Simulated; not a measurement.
# H on a two-dimensional sheet of SnO: a line through an energy map

One line of a two-coordinate grid on H on a two-dimensional sheet of SnO (4 atoms of substrate and one adsorbate in a 1 × 1 cell): position of H5 along the second surface vector, from above Sn4 is varied, at position of H5 along the first surface vector, from above Sn4 = 0.000.

Program: an electronic-structure code. Level of theory: DFT PBE+D3(BJ), scalar-relativistic, plane waves, PAW. These are calculated values, not measurements.

2 further runs of the same task are left out: 2 set aside as unsound or not needed.

## (1) Starting point

It takes space group P4mm (No. 99, tetragonal). The conventional cell has a = 3.820 Å, b = 3.820 Å, c = 19.463 Å, α = 90.00°, β = 90.00°, γ = 90.00°. Sn (site symmetry 4mm) is surrounded by 4 O at 2.25 Å. Around O (site symmetry 2mm) lie 4 Sn at 2.25 Å. Around H (site symmetry 4mm) lie 1 Sn at 2.80 Å.

Structure file:

```cif
data_structure
_symmetry_space_group_name_H-M 'P4mm'
_symmetry_Int_Tables_number 99
_cell_length_a 3.8202
_cell_length_b 3.8202
_cell_length_c 19.4630
_cell_angle_alpha 90.000
_cell_angle_beta 90.000
_cell_angle_gamma 90.000
_cell_volume 284.04
loop_
_atom_site_label
_atom_site_type_symbol
_atom_site_symmetry_multiplicity
_atom_site_Wyckoff_symbol
_atom_site_fract_x
_atom_site_fract_y
_atom_site_fract_z
_atom_site_occupancy
Sn1 Sn 1 a 0.00000 0.00000 0.20552 1
O1 O 2 c 0.50000 0.00000 0.26622 1
Sn2 Sn 1 b 0.50000 0.50000 0.32693 1
H1 H 1 b 0.50000 0.50000 0.47079 1
```

This is the geometry of the first run shown, built on a cell relaxed beforehand with the same method.

## (2) The scan

Atoms count from 1 in the order of the input.

H is moved over the surface cell at a fixed height above a rigid substrate; the origin of the map has the adsorbate above Sn4; the height is held at 2.80 Å.

- position of H5 along the first surface vector, from above Sn4: 8 values from 0.000 to 0.875, periodic
- position of H5 along the second surface vector, from above Sn4: 8 values from 0.000 to 0.875, periodic

Nothing else is relaxed. Points are written as (first, second).

The two vectors of the plane (Å): (3.820, 0.000, 0.000); (0.000, 3.820, 0.000).

## (3) Grid point (0/8, 0/8) of the map's two axes

The cell repeats along c, and a dipole correction in the vacuum removes the field between the copies.

Contents of input.yaml:

```yaml
crystal:
  lattice:
    - [3.8201629938, 0.0, 0.0]
    - [0.0, 3.8201629938, 0.0]
    - [0.0, 0.0, 19.4630415395]
  atoms:
    - { symbol: Sn, position: [0.75, 0.25, 0.205517724] }
    - { symbol: O, position: [0.25, 0.25, 0.2662235889] }
    - { symbol: O, position: [0.75, 0.75, 0.2662235889] }
    - { symbol: Sn, position: [0.25, 0.75, 0.3269294538] }
    - { symbol: H, position: [0.25, 0.75, 0.4707918606], spin: 1.0 }
basis:
  ecutwfc: 420
kpoints:
  mp_grid: { grid: [7, 7, 1] }
hamiltonian:
  xc: pbe
  pseudopotentials: { kind: paw, paw: { folder: soft_1 } }
  dispersion: d3bj
scf:
  occupations: { method: gaussian, width: 0.05 }
output:
  forces: true
  eigenvalues: true
  populations: true
magnetization:
  spin_polarized: true
efield:
  axis: 3
  dipole_correction: true
  ramp_width: 0.04
```

The run is started by

```bash
$ dft run input.yaml --threads 1 --pin off --max-ram 3072MiB --backend cpu --events-out ev --progress --plain --runs-dir out
```

The program printed, shortened:

```text
Warning: RAYON_NUM_THREADS=1 ignored (pool sized by the plan → 1); use --threads N
[...]
Pseudopotentials: kind: paw
Pseudopotential: Sn, paw, valence charge 14, recommended cutoff 420 eV (normal), <dir>
Pseudopotential: O, paw, valence charge 6, recommended cutoff 420 eV (normal), <dir>
Pseudopotential: H, paw, valence charge 1, recommended cutoff 420 eV (normal), <dir>
Functional definition: PBE
[...]
Crystal: 5 atoms, lattice volume = 284.037 Å³
Basis set: ecut = 420 eV, 5561 PW (Γ), exchange–correlation on 54×54×270 points (8 copies of the dense FFT grid, shifted against one another)
Bands: 26, of which v1, the nominal top of the filled ones, is band 21 counted from 1 (20 counted from 0)
Symmetry: 8 space group operations
k-points: 10 of 49
[...]
Levels:          The Fermi level and band energies are counted from a zero that moves with the ramp; work functions are not
[...]
--- Forces (eV/Å), atoms counted from 1 ---
  atom   1  Sn     0.00000000     0.00000000     0.03438686
  atom   2  O     -0.00000000    -0.00000000    -0.02166230
  atom   3  O      0.00000000    -0.00000000    -0.02166230
  atom   4  Sn     0.00000000     0.00000000     0.12823178
  atom   5  H     -0.00000000     0.00000000    -0.11927449
[...]
--- Band table (eV; the first three rows and the last of 20) ---
[... band rows left out ...]
[...]
--- Löwdin populations: 5 sites ---
  site symbol       q [e]    m [muB]
     0     Sn     13.1673     0.0092
     1      O      6.7655     0.0349
     2      O      6.7655     0.0349
     3     Sn     13.1233     0.0436
     4      H      1.0500     0.8732
  spilling = 0.003130 (of n_electrons = 41.000000)
```

It took 22 s on 1 thread of Arm Neoverse V1, shared host; peak memory 0.45 GiB.

Read from this run: gap on the mesh 1.55 eV; ionisation potential 6.00 eV (top face), 4.93 eV (bottom face); electron affinity 4.45 eV (top face), 3.38 eV (bottom face); dipole along +c -0.087 e·Å per cell.

## (4) Grid point (0/8, 1/8) of the map's two axes

input.yaml, as its differences from that of step 3:

```diff
@@ -10,3 +10,3 @@
     - { symbol: Sn, position: [0.25, 0.75, 0.3269294538] }
-    - { symbol: H, position: [0.25, 0.75, 0.4707918606], spin: 1.0 }
+    - { symbol: H, position: [0.25, 0.875, 0.4707918606], spin: 1.0 }
 basis:
```

The run is started by

```bash
$ dft run input.yaml --threads 1 --pin off --max-ram 3072MiB --backend cpu --events-out ev --progress --plain --runs-dir out
```

The program printed:

```text
Warning: RAYON_NUM_THREADS=1 ignored (pool sized by the plan → 1); use --threads N
Engine: dft, aarch64-unknown-linux-gnu
[... 5 set-up lines as earlier in the session ...]
  parameter kappa = 0.804
  parameter beta = 0.06672455060314922
  exchange = pbe_x(kappa = kappa, mu = beta*pi^2/3)
  correlation = pbe_c(beta = beta)
Crystal: 5 atoms, lattice volume = 284.037 Å³
Basis set: ecut = 420 eV, 5561 PW (Γ), exchange–correlation on 54×54×270 points (8 copies of the dense FFT grid, shifted against one another)
Bands: 26, of which v1, the nominal top of the filled ones, is band 21 counted from 1 (20 counted from 0)
Symmetry: 2 space group operations
k-points: 16 of 49 (time reversal used)
Non-local potential: Sn, projectors of the file, l = 0: 2, l = 1: 2, l = 2: 2, l = 3: 1
Non-local potential: O, projectors of the file, l = 0: 2, l = 1: 2, l = 2: 1
Non-local potential: H, projectors of the file, l = 0: 2, l = 1: 1
PAW form: soft (Blöchl's): semilocal exchange-correlation on the pseudo side does not see the compensation charge
PAW one-centre angular grid: Sn, 590 points (default); XC on 64 Gauss nodes
PAW one-centre angular grid: O, 110 points (default); XC on 64 Gauss nodes
PAW one-centre angular grid: H, 110 points (default); XC on 64 Gauss nodes
Starting moments: Σ|m| = 1 μB on 1 of 5 sites
Initial wavefunctions: pseudopotential atomic-orbital guess
Functional: x = pbe(κ = 0.804, μ = 0.2195149727645171), c = pbe(β = 0.06672455060314922)
SCF iter   1: F=—  HF=-13201.695454 eV  |F-HF|=—  |Δ(HF+E_count)|=         —  Δρ=3.55e-2 (↑3.55e-2 ↓3.46e-2)  dr2=1.65e1  dr2_m=6.84e-3  M=1.000 μB ∫|m|=1.016 μB  β_m=1.00  ethr=3.10e-3  p=0.000 e·Å  D=2.36e-6 V/Å  ΔV_dip=-0.00 eV  dr2_dipole=1.69e-4  V_vac-E_F(+/−)=5.76/5.76 eV  ⟨swp⟩=7.1  Hψ=4072  notcnv=0
efield: sawtooth ramp at fractional position 0.8182 (placed from the atoms, in the widest stretch of the axis that holds none; the zero of the levels goes with the place), width 0.0400; the density the first Hamiltonian is built on has a dipole p = 0.000 e·Å; the dipole correction subtracts the counter field D = 2.36e-6 V/Å, which shifts the + side's vacuum level by -0.00 eV against the − side's; the planar-averaged density in the ramp window peaks in size at 3.6e-6 e/Å³
preconditioner: auto → Resta (q_TF=auto, 1.976 Å⁻¹)  ε∞=1.6  [insulator: Δε(μ)=2.149 eV  Ē_g=18.156 eV  σ=0.050 eV  W_gap=1.00  n_scr=40 (ndim 8)  ℏωp=14.1 eV  f_vac=0.614  D(μ)=0.00/eV (n_scr^D=0)  ε∞_Penn≈1.6  vacuum switching on, ρ_ref=2.4e-2 e/Å³]
spin=Collinear: Resta preconditioning applied to the charge; magnetization (m = ρ↑ − ρ↓) channel mixes plain (no charge-response kernel on spin).
SCF iter   2: F=—  HF=-13197.820585 eV  |F-HF|=—  |Δ(HF+E_count)|=    3.87e0  Δρ=9.23e-3 (↑9.23e-3 ↓9.22e-3)  dr2=7.82e-1  dr2_m=3.50e-3  M=1.000 μB ∫|m|=1.035 μB  β_m=0.30  ethr=3.10e-3  p=-0.007 e·Å  D=-4.36e-3 V/Å  ΔV_dip=0.08 eV  dr2_dipole=1.54e-2  V_vac-E_F(+/−)=4.64/4.55 eV  ⟨swp⟩=4.3  Hψ=2101  notcnv=0  defer=45  κ⁻¹=1.0e0(r=1)
SCF iter   3: F=—  HF=-13197.709266 eV  |F-HF|=—  |Δ(HF+E_count)|=   1.11e-1  Δρ=6.38e-3 (↑6.29e-3 ↓6.38e-3)  dr2=3.16e-1  dr2_m=1.12e-3  M=1.000 μB ∫|m|=1.035 μB  β_m=1.00  ethr=1.91e-3  p=-0.057 e·Å  D=-3.61e-2 V/Å  ΔV_dip=0.70 eV  dr2_dipole=2.92e-4  V_vac-E_F(+/−)=5.03/4.32 eV  ⟨swp⟩=2.2  Hψ=1204  notcnv=0  defer=45  κ⁻¹=9.5e-3(r=2)
SCF iter   4: F=—  HF=-13197.665416 eV  |F-HF|=—  |Δ(HF+E_count)|=   4.38e-2  Δρ=2.52e-3 (↑2.42e-3 ↓2.52e-3)  dr2=3.69e-2  dr2_m=9.96e-5  M=1.000 μB ∫|m|=1.038 μB  β_m=1.00  ethr=7.70e-4  p=-0.076 e·Å  D=-4.84e-2 V/Å  ΔV_dip=0.94 eV  dr2_dipole=8.26e-5  V_vac-E_F(+/−)=5.22/4.27 eV  ⟨swp⟩=3.3  Hψ=1578  notcnv=0  defer=45  κ⁻¹=1.5e-3(r=3)
SCF iter   5: F=—  HF=-13197.666219 eV  |F-HF|=—  |Δ(HF+E_count)|=   8.03e-4  Δρ=9.16e-4 (↑9.15e-4 ↓9.16e-4)  dr2=6.89e-3  dr2_m=1.79e-5  M=1.000 μB ∫|m|=1.039 μB  β_m=1.00  ethr=8.99e-5  p=-0.084 e·Å  D=-5.35e-2 V/Å  ΔV_dip=1.04 eV  dr2_dipole=8.45e-5  V_vac-E_F(+/−)=5.22/4.18 eV  ⟨swp⟩=2.0  Hψ=1043  notcnv=0  defer=45  κ⁻¹=3.9e-4(r=4)
SCF iter   6: F=—  HF=-13197.667341 eV  |F-HF|=—  |Δ(HF+E_count)|=   1.12e-3  Δρ=2.33e-4 (↑2.33e-4 ↓2.27e-4)  dr2=5.15e-4  dr2_m=3.12e-6  M=1.000 μB ∫|m|=1.040 μB  β_m=1.20  ethr=1.68e-5  p=-0.080 e·Å  D=-5.08e-2 V/Å  ΔV_dip=0.99 eV  dr2_dipole=2.25e-6  V_vac-E_F(+/−)=5.16/4.17 eV  ⟨swp⟩=2.2  Hψ=1200  notcnv=0  defer=45
Mixer restart at iter 6: flushing history
spin-set hold released at iteration 6 (site moments contracting): the magnetisation degrees of freedom join the quasi-Newton model from the next iteration; the mixer history was flushed
SCF iter   7: F=—  HF=-13197.667445 eV  |F-HF|=—  |Δ(HF+E_count)|=   1.03e-4  Δρ=1.65e-4 (↑1.65e-4 ↓1.65e-4)  dr2=2.06e-4  dr2_m=1.85e-7  M=1.000 μB ∫|m|=1.040 μB  β_m=0.52  ethr=1.26e-6  p=-0.080 e·Å  D=-5.12e-2 V/Å  ΔV_dip=1.00 eV  dr2_dipole=3.85e-7  V_vac-E_F(+/−)=5.17/4.17 eV  ⟨swp⟩=2.3  Hψ=983  notcnv=0  defer=45
density mixer auto → msr1: gapped (density of states about μ 0.06 of a free-electron gas's, 40 screened modes)
SCF iter   8: F=—  HF=-13197.667620 eV  |F-HF|=—  |Δ(HF+E_count)|=   1.76e-4  Δρ=8.76e-5 (↑7.92e-5 ↓8.76e-5)  dr2=1.07e-4  dr2_m=3.99e-7  M=1.000 μB ∫|m|=1.040 μB  β_m=0.47  ethr=5.03e-7  p=-0.079 e·Å  D=-5.03e-2 V/Å  ΔV_dip=0.98 eV  dr2_dipole=7.58e-6  V_vac-E_F(+/−)=5.16/4.18 eV  ⟨swp⟩=2.0  Hψ=1097  notcnv=0  defer=45
SCF iter   9: F=—  HF=-13197.667630 eV  |F-HF|=—  |Δ(HF+E_count)|=   1.03e-5  Δρ=2.87e-5 (↑2.41e-5 ↓2.87e-5)  dr2=4.65e-6  dr2_m=1.22e-6  M=1.000 μB ∫|m|=1.041 μB  β_m=0.55  ethr=2.60e-7  p=-0.080 e·Å  D=-5.10e-2 V/Å  ΔV_dip=0.99 eV  dr2_dipole=1.39e-7  V_vac-E_F(+/−)=5.17/4.18 eV  ⟨swp⟩=2.0  Hψ=1022  notcnv=0  defer=45
SCF iter  10: F=—  HF=-13197.667540 eV  |F-HF|=—  |Δ(HF+E_count)|=   9.06e-5  Δρ=1.13e-5 (↑1.13e-5 ↓1.04e-5)  dr2=4.63e-7  dr2_m=2.31e-7  M=1.000 μB ∫|m|=1.041 μB  β_m=0.65  ethr=1.13e-8  p=-0.080 e·Å  D=-5.09e-2 V/Å  ΔV_dip=0.99 eV  dr2_dipole=6.00e-8  V_vac-E_F(+/−)=5.17/4.18 eV  ⟨swp⟩=2.0  Hψ=1149  notcnv=0  defer=45
SCF iter  11: F=—  HF=-13197.667541 eV  |F-HF|=—  |Δ(HF+E_count)|=   1.23e-6  Δρ=3.79e-6 (↑3.63e-6 ↓3.79e-6)  dr2=1.65e-7  dr2_m=1.31e-8  M=1.000 μB ∫|m|=1.041 μB  β_m=0.62  ethr=2.44e-10  p=-0.080 e·Å  D=-5.08e-2 V/Å  ΔV_dip=0.99 eV  dr2_dipole=1.73e-8  V_vac-E_F(+/−)=5.17/4.18 eV  ⟨swp⟩=14.7  Hψ=4727  notcnv=0
iter 12 did not close the SCF: its close was put off for a magnetic moment that had not settled (scf_convergence_deferred on its scf_iter line)
SCF iter  12: F=-13197.667541 eV  HF=-13197.667541 eV  |F-HF|=6.13e-8  |Δ(HF+E_count)|=   2.94e-8  Δρ=1.77e-6 (↑1.77e-6 ↓1.66e-6)  dr2=5.96e-8  dr2_m=3.59e-9  M=1.000 μB ∫|m|=1.041 μB  β_m=0.55  ethr=2.44e-10  p=-0.080 e·Å  D=-5.08e-2 V/Å  ΔV_dip=0.99 eV  dr2_dipole=2.28e-8  V_vac-E_F(+/−)=5.17/4.18 eV  ⟨swp⟩=5.8  Hψ=3184  notcnv=0
SCF iter  13: F=-13197.667541 eV  HF=-13197.667541 eV  |F-HF|=2.55e-9  |Δ(HF+E_count)|=   3.78e-9  Δρ=7.20e-7 (↑7.20e-7 ↓7.09e-7)  dr2=5.44e-9  dr2_m=1.01e-9  M=1.000 μB ∫|m|=1.041 μB  ethr=1.45e-10  p=-0.080 e·Å  D=-5.08e-2 V/Å  ΔV_dip=0.99 eV  dr2_dipole=2.47e-9  V_vac-E_F(+/−)=5.17/4.18 eV  ⟨swp⟩=3.2  Hψ=2766  notcnv=0
SCF 1 converged in 13 iterations: F = -13197.667541 eV  dr2 = 5.44e-9
SCF converged after 13 iterations
Magnetization: 1.0000 μB (21.0000 up, 20.0000 down)
Absolute magnetization: 1.0380 μB (∫|ρ↑−ρ↓|, with the PAW one-centre terms)
Spin contamination: 0.0036 ħ² per cell (⟨S²⟩ above its minimum at these occupations)
Per-site moments (μB) at R_I (Å): [(0.0010672576213169539, 0.9264645915075692), (0.03218041743709659, 0.9264645915075692), (0.032320604029526766, 0.9264645915075692), (0.03388848858220139, 0.9264645915075694), (0.7609556243292843, 1.1716761493203953)]
Free energy (F): -13197.667541 eV
Harris-Foulkes:  -13197.667541 eV  (|F-HF|=2.55e-9)
Internal energy: -13197.667541 eV  (E = F + TS)
E sigma→0 (E₀):  -13197.667541 eV
Fermi energy:    -0.977588 eV
Dipole field:    D = -0.050716 V/Å  (p = -0.079608 e·Å, saw-weighted, corrected)
Work function:   Φ+ = 5.1660 eV   Φ− = 4.1788 eV
Levels:          The Fermi level and band energies are counted from a zero that moves with the ramp; work functions are not
--- Per-component energies (eV) ---
  E_band       = -616.282284
  E_kinetic    = 682.569793
  E_local      = -23875.394028  (includes V_loc(G=0)·N_el)
  E_nonlocal   = 395.558274
  E_hartree    = 11633.800310
  E_xc         = -401.830391
  E_vxc        = -351.692954  (∫ρ·V_xc dr)
  E_paw        = -9063.574203  (= ΣΔE_a)
  E_vpaw       = -732.213739  (= ΣTr[D̂ρ^β])
  E_aug_tail   = 0.001357  (compensation charges beyond the density's cutoff)
  E_efield     = 0.002019  (sawtooth field / dipole correction)
  E_vefield    = -2.705119  (∫n·V_field dr)
  E_ewald      = 7431.792155
  E_disp       = -0.592826  (pairwise vdW)
  E_smearing   = -0.000000  (= −TS)
  E_closure    = 0.000000  (closes the sum)
  Σ components = -13197.667541   (vs F -13197.667541, Δ=0.00e0)
--- Forces (eV/Å), atoms counted from 1 ---
  atom   1  Sn     0.00000000    -0.00380333     0.03451725
  atom   2  O     -0.00000000    -0.03186906    -0.02297679
  atom   3  O     -0.00000000     0.01070449    -0.01837278
  atom   4  Sn     0.00000000     0.01752274     0.13719286
  atom   5  H     -0.00000000     0.00745504    -0.13034361
  max |Σ_I F_I| component: 1.69e-5 eV/Å
--- Band table (eV; the first three rows and the last of 32) ---
  k-point 0 ↑: bands = ["-22.7679", "-22.4064", "-22.3627", "-22.3624", "-22.3541", "-22.3205", "-22.3166", "-22.2854", "-22.2803", "-22.2798", "-20.8485", "-18.3545", "-9.0966", "-6.8394", "-6.8394", "-6.0213", "-4.2788", "-3.8819", "-3.8605", "-3.8505", "-1.8538", "0.9941", "1.6307", "3.1568", "3.4318", "3.4416"]
  k-point 1 ↑: bands = ["-22.7585", "-22.4067", "-22.3655", "-22.3628", "-22.3581", "-22.3455", "-22.3178", "-22.3098", "-22.2808", "-22.2707", "-20.6861", "-18.4496", "-9.0460", "-6.8355", "-6.7129", "-6.2395", "-4.5227", "-4.1315", "-4.0368", "-3.5053", "-1.8125", "1.4048", "2.0513", "2.6517", "3.4230", "3.6185"]
  k-point 2 ↑: bands = ["-22.7322", "-22.4995", "-22.3719", "-22.3667", "-22.3619", "-22.3576", "-22.3104", "-22.2936", "-22.2837", "-22.2662", "-20.2754", "-18.7356", "-8.8740", "-6.9590", "-6.6750", "-6.3494", "-4.9036", "-4.5096", "-4.1810", "-3.1703", "-1.7933", "1.6126", "1.9524", "2.7137", "3.2849", "4.1026"]
  k-point 15 ↓: bands = ["-22.6877", "-22.6735", "-22.3761", "-22.3442", "-22.3431", "-22.3109", "-22.2657", "-22.2631", "-22.2625", "-22.2346", "-19.2536", "-19.1237", "-9.5638", "-9.4273", "-6.1619", "-5.9329", "-3.4285", "-3.1950", "-3.0305", "-2.7864", "0.8480", "1.0997", "1.4456", "3.0051", "3.1500", "4.7527"]
--- Löwdin populations: 5 sites ---
  site symbol       q [e]    m [muB]
     0     Sn     13.1675     0.0084
     1      O      6.7655     0.0326
     2      O      6.7655     0.0325
     3     Sn     13.1281     0.0421
     4      H      1.0454     0.8804
  spilling = 0.003122 (of n_electrons = 41.000000)
```

It took 35 s on 1 thread of Arm Neoverse V1, shared host; peak memory 0.5 GiB.

This gives gap on the mesh 1.58 eV; ionisation potential 5.96 eV (top face), 4.97 eV (bottom face); electron affinity 4.38 eV (top face), 3.39 eV (bottom face); dipole along +c -0.080 e·Å per cell.

(Continued in part 2 of 4.)
